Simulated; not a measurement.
# Fac-Cr(maa)3 (C15H21CrO9) (quartet): single points with varied inputs

How do the results and run time of fac-Cr(maa)3 (C15H21CrO9) (quartet) respond when the settings are drawn wide?

Computed with an electronic-structure code, Gaussian basis. Level: the settings change from run to run.

2 further runs of the same task are left out: 2 that didn't finish.

## 1. The geometry

An earlier PBE-D4/def2-SVP relaxation fixed the geometry.

46 atoms, charge 0, spin multiplicity 4.

Atoms are counted from 1 here; the program's logs count them from 0.

Bond lengths: Cr1–O2 1.937 Å, Cr1–O9 1.988 Å, Cr1–O17 1.937 Å, Cr1–O24 1.988 Å, Cr1–O32 1.937 Å, Cr1–O39 1.988 Å, O2–C3 1.290 Å, C3–C4 1.511 Å, C3–C5 1.401 Å, C4–H10 1.109 Å, C4–H11 1.110 Å, C4–H12 1.105 Å, C5–C6 1.420 Å, C5–H13 1.097 Å, C6–O7 1.350 Å, C6–O9 1.267 Å, O7–C8 1.429 Å, C8–H14 1.105 Å and more. Angles: O2–Cr1–O9 91.7°, O2–Cr1–O17 90.5°, O2–Cr1–O24 89.2°, O2–Cr1–O32 90.5°, O2–Cr1–O39 177.7°, O9–Cr1–O17 177.7°, O9–Cr1–O24 88.6°, O9–Cr1–O32 89.2°, O9–Cr1–O39 88.7°, O17–Cr1–O24 91.7°, O17–Cr1–O32 90.5°, O17–Cr1–O39 89.1°, O24–Cr1–O32 177.8°, O24–Cr1–O39 88.6°, O32–Cr1–O39 91.7°, Cr1–O2–C3 127.6°, O2–C3–C4 114.5°, O2–C3–C5 125.5° and more.

## 2. wB97M-V/def2-TZVP

Options: coordinates scaled by 1.25, density fitting with def2-universal-jkfit.

Input file in.yaml:

```yaml
crystal:
  periodic: [false, false, false]
  atoms:
    - {symbol: Cr, position_ang: [-0.241779, -0.246955, 0.248547]}
    - {symbol: O, position_ang: [-0.311039, -0.163284, 2.667687]}
    - {symbol: C, position_ang: [0.937367, -0.170284, 3.688103]}
    - {symbol: C, position_ang: [0.455255, -0.162087, 5.513763]}
    - {symbol: C, position_ang: [2.627200, -0.187648, 3.228886]}
    - {symbol: C, position_ang: [3.158997, -0.197475, 1.535473]}
    - {symbol: O, position_ang: [4.832472, -0.208468, 1.314087]}
    - {symbol: C, position_ang: [5.408263, -0.229585, -0.376833]}
    - {symbol: O, position_ang: [2.242202, -0.194417, 0.243812]}
    - {symbol: H, position_ang: [-0.343474, 0.941374, 5.773376]}
    - {symbol: H, position_ang: [-0.315808, -1.282222, 5.786321]}
    - {symbol: H, position_ang: [1.551408, -0.145062, 6.354900]}
    - {symbol: H, position_ang: [3.601287, -0.194944, 4.193207]}
    - {symbol: H, position_ang: [6.787532, -0.262264, -0.306009]}
    - {symbol: H, position_ang: [4.990784, 0.900995, -1.063152]}
    - {symbol: H, position_ang: [4.934959, -1.342958, -1.054507]}
    - {symbol: O, position_ang: [-2.660966, -0.314236, 0.159230]}
    - {symbol: C, position_ang: [-3.680068, 0.935253, 0.159873]}
    - {symbol: C, position_ang: [-5.506235, 0.455050, 0.147554]}
    - {symbol: C, position_ang: [-3.219237, 2.624724, 0.175346]}
    - {symbol: C, position_ang: [-1.525375, 3.154963, 0.192717]}
    - {symbol: O, position_ang: [-1.302324, 4.828215, 0.201204]}
    - {symbol: C, position_ang: [0.389171, 5.402127, 0.229020]}
    - {symbol: O, position_ang: [-0.234611, 2.236945, 0.198521]}
    - {symbol: H, position_ang: [-5.761500, -0.354419, -0.948993]}
    - {symbol: H, position_ang: [-5.784949, -0.304441, 1.274137]}
    - {symbol: H, position_ang: [-6.346009, 1.551930, 0.116162]}
    - {symbol: H, position_ang: [-4.182669, 3.599725, 0.176423]}
    - {symbol: H, position_ang: [0.319999, 6.781834, 0.238642]}
    - {symbol: H, position_ang: [1.086048, 4.964733, -0.887330]}
    - {symbol: H, position_ang: [1.055101, 4.946688, 1.356991]}
    - {symbol: O, position_ang: [-0.155746, -2.666297, 0.311869]}
    - {symbol: C, position_ang: [-0.172194, -3.683547, -0.939046]}
    - {symbol: C, position_ang: [-0.165002, -5.510463, -0.461642]}
    - {symbol: C, position_ang: [-0.197563, -3.220110, -2.627666]}
    - {symbol: C, position_ang: [-0.202421, -1.525399, -3.155380]}
    - {symbol: O, position_ang: [-0.219428, -1.299735, -4.828219]}
    - {symbol: C, position_ang: [-0.235553, 0.392809, -5.399469]}
    - {symbol: O, position_ang: [-0.189094, -0.236028, -2.235435]}
    - {symbol: H, position_ang: [0.947881, -5.776481, 0.321871]}
    - {symbol: H, position_ang: [-1.275931, -5.780607, 0.323358]}
    - {symbol: H, position_ang: [-0.165050, -6.348812, -1.560060]}
    - {symbol: H, position_ang: [-0.213131, -4.182035, -3.604027]}
    - {symbol: H, position_ang: [-0.268417, 0.325788, -6.778922]}
    - {symbol: H, position_ang: [0.896827, 1.074786, -4.979913]}
    - {symbol: H, position_ang: [-1.347156, 1.072311, -4.924479]}
basis:
  gaussian: {orbitals: def2-TZVP, fitting: {mean_field: def2-universal-jkfit}}
magnetization: {spin_polarized: true, initial_magnetization: 3}
hamiltonian: {xc: {name: wB97M-V}}
scf: {omitted_lower_state_checks: [starts]}
output: {forces: true}
```

Run with:

```
$ dft run in.yaml --threads 2 --pin off --events-out ev --progress --plain --max-ram 32768MiB --backend cuda --devices 0, --max-vram 18GiB
```

Output, cut to the lines that bear on the results:

```text
Functional definition: wB97M-V
  name "wB97M-V"
  cite "Mardirossian & Head-Gordon, J. Chem. Phys. 144, 214110 (2016) doi:10.1063/1.4952647"
  cite "Becke, J. Chem. Phys. 107, 8554 (1997) doi:10.1063/1.475007"
  cite "Vydrov & Van Voorhis, J. Chem. Phys. 133, 244103 (2010) doi:10.1063/1.3521275"
  # Of w^i u^j: cxij and so on, Table III.
[...]
  gx(w, u) = 1 - cx + cx01*u + cx10*w
  gss(w, u) = css00 + css04*u^4 + css10*w + css20*w^2 + css43*w^4*u^3
  gos(w, u) = cos00 + cos10*w + (cos20 + cos21*u)*w^2 + (cos60 + cos61*u)*w^6
[...]
      + integral(e_c_pw_mod_opposite_spin*gos(b97_w_opposite, b97_u_opposite)) + vv10(b, c)
[...]
2460 factors; integrals over basis functions are off by at most 8.8e-1 eV
2460 factors; integrals over basis functions are off by at most 4.3e-7 eV
[...]
mean field -62686.60157847 eV, -2303.6901175041 hartree, gradient 3.3e-5 eV, S^2 3.971446; 0 other end points of the search recorded, 0 dependent functions left out
[...]
reference -62686.60172250 eV, -2303.6901227971 hartree; 105, 102 occupied and 810, 813 virtual orbitals, 2460 factors
Total energy: -62686.60172250 eV, -2303.6901227971 hartree
Atom 0 at    -0.241779    -0.246955     0.248547 Å, force    -0.382106    -0.375582     0.370114 eV/Å
Atom 1 at    -0.311039    -0.163284     2.667687 Å, force     5.945391    -0.119527     3.126483 eV/Å
[...]
Atom 30 at     1.055101     4.946688     1.356991 Å, force    -2.621294     1.435320    -3.854035 eV/Å
Atom 31 at    -0.155746    -2.666297     0.311869 Å, force    -0.166810    -3.111743    -5.952855 eV/Å
Atom 32 at    -0.172194    -3.683547    -0.939046 Å, force    -0.040168     3.176254    -0.023401 eV/Å
Atom 33 at    -0.165002    -5.510463    -0.461642 Å, force    -0.008940    -0.595644     0.712139 eV/Å
Atom 34 at    -0.197563    -3.220110    -2.627666 Å, force     0.036112     0.424776     1.361756 eV/Å
Atom 35 at    -0.202421    -1.525399    -3.155380 Å, force     0.020686     2.375621     1.734030 eV/Å
Atom 36 at    -0.219428    -1.299735    -4.828219 Å, force     0.026633     2.824627     4.347435 eV/Å
Atom 37 at    -0.235553     0.392809    -5.399469 Å, force    -0.012099     1.150757     0.192349 eV/Å
Atom 38 at    -0.189094    -0.236028    -2.235435 Å, force    -0.072303    -6.957135    -3.775582 eV/Å
Atom 39 at     0.947881    -5.776481     0.321871 Å, force    -3.764965     1.154091    -2.784083 eV/Å
Atom 40 at    -1.275931    -5.780607     0.323358 Å, force     3.758296     1.166777    -2.788026 eV/Å
Atom 41 at    -0.165050    -6.348812    -1.560060 Å, force     0.000901     3.140256     3.650404 eV/Å
Atom 42 at    -0.213131    -4.182035    -3.604027 Å, force     0.056561     3.547882     3.538037 eV/Å
Atom 43 at    -0.268417     0.325788    -6.778922 Å, force     0.116983    -0.204533     4.872687 eV/Å
Atom 44 at     0.896827     1.074786    -4.979913 Å, force    -3.857219    -2.675676    -1.315889 eV/Å
Atom 45 at    -1.347156     1.072311    -4.924479 Å, force     3.796171    -2.667901    -1.502614 eV/Å
Dipole moment:     0.157880     0.161107    -0.162262 e Å
Checks for a lower state left out: starts
```

Wall time 2.1 min (1 × H100 (card shared with other runs) with 2 threads of AMD EPYC 7R13, shared host); peak host memory 2.5 GiB.

Largest force 7.916 eV/Å, dipole 1.33 D, ⟨S²⟩ 3.971. The spin excess of 0.22 shows a contaminated determinant.

## 3. B3LYP5/def2-mTZVPP

Options: atoms shaken by 0.15 Å, density fitting with def2-universal-jkfit.

Input file in.yaml:

```yaml
crystal:
  periodic: [false, false, false]
  atoms:
    - {symbol: Cr, position_ang: [-0.312957, -0.180522, 0.436120]}
    - {symbol: O, position_ang: [-0.353297, -0.127535, 2.274226]}
    - {symbol: C, position_ang: [1.186824, 0.121511, 3.165939]}
    - {symbol: C, position_ang: [0.413916, 0.037385, 4.306320]}
    - {symbol: C, position_ang: [2.141100, -0.187675, 2.413725]}
    - {symbol: C, position_ang: [2.317503, -0.074265, 1.101070]}
    - {symbol: O, position_ang: [3.887317, -0.167484, 1.006994]}
    - {symbol: C, position_ang: [4.209798, 0.068124, -0.271530]}
    - {symbol: O, position_ang: [1.336711, 0.032091, 0.051002]}
    - {symbol: H, position_ang: [-0.099222, 0.690379, 4.515773]}
    - {symbol: H, position_ang: [-0.501267, -0.669594, 4.464000]}
    - {symbol: H, position_ang: [1.337390, -0.190092, 5.164274]}
    - {symbol: H, position_ang: [2.982482, -0.247475, 3.459678]}
    - {symbol: H, position_ang: [5.511590, -0.159341, -0.039631]}
    - {symbol: H, position_ang: [4.163767, 0.517855, -0.831199]}
    - {symbol: H, position_ang: [3.861636, -1.128846, -0.891823]}
    - {symbol: O, position_ang: [-2.238148, 0.015440, -0.129213]}
    - {symbol: C, position_ang: [-2.834232, 0.651566, 0.088490]}
    - {symbol: C, position_ang: [-4.113192, 0.360055, -0.085307]}
    - {symbol: C, position_ang: [-2.741523, 1.958990, 0.166832]}
    - {symbol: C, position_ang: [-0.985857, 2.564020, 0.076088]}
    - {symbol: O, position_ang: [-1.023976, 3.954598, 0.040619]}
    - {symbol: C, position_ang: [0.408055, 4.407888, 0.326309]}
    - {symbol: O, position_ang: [0.040372, 1.797101, 0.011638]}
    - {symbol: H, position_ang: [-4.510276, -0.539031, -0.756123]}
    - {symbol: H, position_ang: [-4.710844, -0.112972, 1.171052]}
    - {symbol: H, position_ang: [-5.020356, 0.966176, 0.063383]}
    - {symbol: H, position_ang: [-3.025508, 2.934195, 0.119713]}
    - {symbol: H, position_ang: [0.174843, 5.525647, 0.313815]}
    - {symbol: H, position_ang: [0.742154, 4.237375, -0.644842]}
    - {symbol: H, position_ang: [0.909344, 3.766259, 1.241185]}
    - {symbol: O, position_ang: [-0.044574, -2.192722, 0.422139]}
    - {symbol: C, position_ang: [-0.010314, -3.059938, -1.128875]}
    - {symbol: C, position_ang: [0.035657, -4.499441, -0.397767]}
    - {symbol: C, position_ang: [-0.126763, -2.456676, -1.984383]}
    - {symbol: C, position_ang: [0.164845, -0.965801, -2.621727]}
    - {symbol: O, position_ang: [0.044674, -0.852378, -3.592396]}
    - {symbol: C, position_ang: [-0.188697, 0.433532, -4.136801]}
    - {symbol: O, position_ang: [-0.087980, -0.265687, -1.611793]}
    - {symbol: H, position_ang: [0.876768, -4.614498, 0.330730]}
    - {symbol: H, position_ang: [-0.835207, -4.695672, -0.056844]}
    - {symbol: H, position_ang: [0.014116, -5.002068, -1.002146]}
    - {symbol: H, position_ang: [-0.206665, -3.302256, -2.598621]}
    - {symbol: H, position_ang: [-0.179288, 0.349942, -5.402518]}
    - {symbol: H, position_ang: [0.701904, 1.113588, -3.961480]}
    - {symbol: H, position_ang: [-1.162761, 0.886283, -4.012274]}
basis:
  gaussian: {orbitals: def2-mTZVPP, fitting: {mean_field: def2-universal-jkfit}}
magnetization: {spin_polarized: true, initial_magnetization: 3}
hamiltonian: {xc: {name: B3LYP5}}
output: {forces: true}
```

The command is unchanged.

Output, cut to the lines that bear on the results:

```text
Functional definition: B3LYP5
  name "B3LYP5"
  cite "Stephens, Devlin, Chabalowski & Frisch, J. Phys. Chem. 98, 11623 (1994) doi:10.1021/j100096a001"
  cite "Becke, Phys. Rev. A 38, 3098 (1988) doi:10.1103/PhysRevA.38.3098"
  cite "Lee, Yang & Parr, Phys. Rev. B 37, 785 (1988) doi:10.1103/PhysRevB.37.785"
  cite "Vosko, Wilk & Nusair, Can. J. Phys. 58, 1200 (1980) doi:10.1139/p80-159"
[...]
2460 factors; integrals over basis functions are off by at most 8.7e-1 eV
[...]
mean field -62684.10969295 eV, -2303.5985424002 hartree, gradient 2.1e-5 eV, S^2 3.848355; 9 other end points of the search recorded, 0 dependent functions left out
[...]
reference -62684.11024857 eV, -2303.5985628189 hartree; 105, 102 occupied and 534, 537 virtual orbitals, 2460 factors
Total energy: -62684.11024857 eV, -2303.5985628189 hartree
[...]
Atom 36 at     0.044674    -0.852378    -3.592396 Å, force    -4.128970     5.912137   -45.447453 eV/Å
Atom 37 at    -0.188697     0.433532    -4.136801 Å, force     1.523332     3.042601    -6.494630 eV/Å
Atom 38 at    -0.087980    -0.265687    -1.611793 Å, force     0.515003     2.497157    -2.929034 eV/Å
Atom 39 at     0.876768    -4.614498     0.330730 Å, force    -0.937548     0.397143    -0.840799 eV/Å
Atom 40 at    -0.835207    -4.695672    -0.056844 Å, force    -5.979144    -0.359508     3.730679 eV/Å
Atom 41 at     0.014116    -5.002068    -1.002146 Å, force     1.082497   -17.590400   -20.460577 eV/Å
Atom 42 at    -0.206665    -3.302256    -2.598621 Å, force    -0.184913    -0.902952    -3.530982 eV/Å
Atom 43 at    -0.179288     0.349942    -5.402518 Å, force     0.162177    -0.412398     3.495210 eV/Å
Atom 44 at     0.701904     1.113588    -3.961480 Å, force    -1.364663    -0.822241     0.431151 eV/Å
Atom 45 at    -1.162761     0.886283    -4.012274 Å, force    -0.126592    -0.350428     1.246505 eV/Å
Dipole moment:     0.863815     0.167039    -1.348860 e Å
```

It took 63 s on 1 × H100 (card shared with other runs) with 2 threads of AMD EPYC 7R13, shared host; peak host memory 1.6 GiB.

Largest force 86.347 eV/Å, dipole 7.74 D, ⟨S²⟩ 3.848.

## 4. wPBEh/def2-mTZVPP

This run has coordinates scaled by 0.92, density fitting with def2-universal-jkfit.

Input file in.yaml:

```yaml
crystal:
  periodic: [false, false, false]
  atoms:
    - {symbol: Cr, position_ang: [-0.177949, -0.181759, 0.182931]}
    - {symbol: O, position_ang: [-0.228925, -0.120177, 1.963418]}
    - {symbol: C, position_ang: [0.689902, -0.125329, 2.714444]}
    - {symbol: C, position_ang: [0.335068, -0.119296, 4.058130]}
    - {symbol: C, position_ang: [1.933619, -0.138109, 2.376460]}
    - {symbol: C, position_ang: [2.325022, -0.145341, 1.130108]}
    - {symbol: O, position_ang: [3.556700, -0.153432, 0.967168]}
    - {symbol: C, position_ang: [3.980482, -0.168975, -0.277349]}
    - {symbol: O, position_ang: [1.650261, -0.143091, 0.179446]}
    - {symbol: H, position_ang: [-0.252797, 0.692851, 4.249205]}
    - {symbol: H, position_ang: [-0.232435, -0.943716, 4.258732]}
    - {symbol: H, position_ang: [1.141836, -0.106766, 4.677206]}
    - {symbol: H, position_ang: [2.650547, -0.143479, 3.086201]}
    - {symbol: H, position_ang: [4.995624, -0.193026, -0.225223]}
    - {symbol: H, position_ang: [3.673217, 0.663133, -0.782480]}
    - {symbol: H, position_ang: [3.632130, -0.988417, -0.776117]}
    - {symbol: O, position_ang: [-1.958471, -0.231278, 0.117193]}
    - {symbol: C, position_ang: [-2.708530, 0.688346, 0.117667]}
    - {symbol: C, position_ang: [-4.052589, 0.334917, 0.108600]}
    - {symbol: C, position_ang: [-2.369358, 1.931797, 0.129055]}
    - {symbol: C, position_ang: [-1.122676, 2.322052, 0.141840]}
    - {symbol: O, position_ang: [-0.958510, 3.553566, 0.148086]}
    - {symbol: C, position_ang: [0.286430, 3.975965, 0.168559]}
    - {symbol: O, position_ang: [-0.172674, 1.646392, 0.146112]}
    - {symbol: H, position_ang: [-4.240464, -0.260852, -0.698459]}
    - {symbol: H, position_ang: [-4.257723, -0.224068, 0.937765]}
    - {symbol: H, position_ang: [-4.670663, 1.142220, 0.085495]}
    - {symbol: H, position_ang: [-3.078444, 2.649398, 0.129847]}
    - {symbol: H, position_ang: [0.235519, 4.991430, 0.175641]}
    - {symbol: H, position_ang: [0.799331, 3.654043, -0.653075]}
    - {symbol: H, position_ang: [0.776554, 3.640762, 0.998745]}
    - {symbol: O, position_ang: [-0.114629, -1.962394, 0.229535]}
    - {symbol: C, position_ang: [-0.126735, -2.711091, -0.691138]}
    - {symbol: C, position_ang: [-0.121441, -4.055701, -0.339768]}
    - {symbol: C, position_ang: [-0.145407, -2.370001, -1.933962]}
    - {symbol: C, position_ang: [-0.148982, -1.122693, -2.322360]}
    - {symbol: O, position_ang: [-0.161499, -0.956605, -3.553569]}
    - {symbol: C, position_ang: [-0.173367, 0.289107, -3.974009]}
    - {symbol: O, position_ang: [-0.139173, -0.173717, -1.645280]}
    - {symbol: H, position_ang: [0.697641, -4.251490, 0.236897]}
    - {symbol: H, position_ang: [-0.939086, -4.254527, 0.237991]}
    - {symbol: H, position_ang: [-0.121477, -4.672725, -1.148204]}
    - {symbol: H, position_ang: [-0.156865, -3.077978, -2.652564]}
    - {symbol: H, position_ang: [-0.197555, 0.239780, -4.989286]}
    - {symbol: H, position_ang: [0.660065, 0.791042, -3.665216]}
    - {symbol: H, position_ang: [-0.991507, 0.789221, -3.624416]}
basis:
  gaussian: {orbitals: def2-mTZVPP, fitting: {mean_field: def2-universal-jkfit}}
magnetization: {spin_polarized: true, initial_magnetization: 3}
hamiltonian: {xc: {name: wPBEh}}
scf: {omitted_lower_state_checks: [starts]}
output: {forces: true}
```

Launched as before.

Output, cut to the lines that bear on the results:

```text
Functional definition: wPBEh
  name "wPBEh"
  cite "Heyd, Scuseria & Ernzerhof, J. Chem. Phys. 118, 8207 (2003) doi:10.1063/1.1564060"
  cite "Krukau, Vydrov, Izmaylov & Scuseria, J. Chem. Phys. 125, 224106 (2006) doi:10.1063/1.2404663"
  cite "Heyd & Scuseria, J. Chem. Phys. 120, 7274 (2004) doi:10.1063/1.1668634"
  cite "Ernzerhof & Perdew, J. Chem. Phys. 109, 3313 (1998) doi:10.1063/1.476928"
  cite "Perdew, Burke & Ernzerhof, Phys. Rev. Lett. 77, 3865 (1996) doi:10.1103/PhysRevLett.77.3865"
  parent pbe
[...]
2460 factors; integrals over basis functions are off by at most 8.7e-1 eV
2460 factors; integrals over basis functions are off by at most 1.8e-7 eV
[...]
mean field -62709.57265805 eV, -2304.5342891084 hartree, gradient 3.7e-5 eV, S^2 3.760939; 0 other end points of the search recorded, 0 dependent functions left out
[...]
Atom 37 at    -0.173367     0.289107    -3.974009 Å, force    -0.013822     1.477446    -1.022863 eV/Å
Atom 38 at    -0.139173    -0.173717    -1.645280 Å, force     0.165601     6.709385     2.371022 eV/Å
Atom 39 at     0.697641    -4.251490     0.236897 Å, force     2.406003    -0.663416     1.710587 eV/Å
Atom 40 at    -0.939086    -4.254527     0.237991 Å, force    -2.401921    -0.664137     1.711853 eV/Å
Atom 41 at    -0.121477    -4.672725    -1.148204 Å, force     0.002093    -2.005629    -2.340352 eV/Å
Atom 42 at    -0.156865    -3.077978    -2.652564 Å, force    -0.037939    -2.227587    -2.233610 eV/Å
Atom 43 at    -0.197555     0.239780    -4.989286 Å, force    -0.076946     0.171305    -3.142971 eV/Å
Atom 44 at     0.660065     0.791042    -3.665216 Å, force     2.461738     1.670823     0.767256 eV/Å
Atom 45 at    -0.991507     0.789221    -3.624416 Å, force    -2.426457     1.667168     0.878064 eV/Å
Dipole moment:     0.259514     0.260774    -0.260483 e Å
Checks for a lower state left out: starts
```

Wall time 36 s (1 × H100 (card shared with other runs) with 2 threads of AMD EPYC 7R13, shared host); peak host memory 1.8 GiB.

Largest force 7.119 eV/Å, dipole 2.17 D, ⟨S²⟩ 3.761.

(Continued in part 2 of 2.)
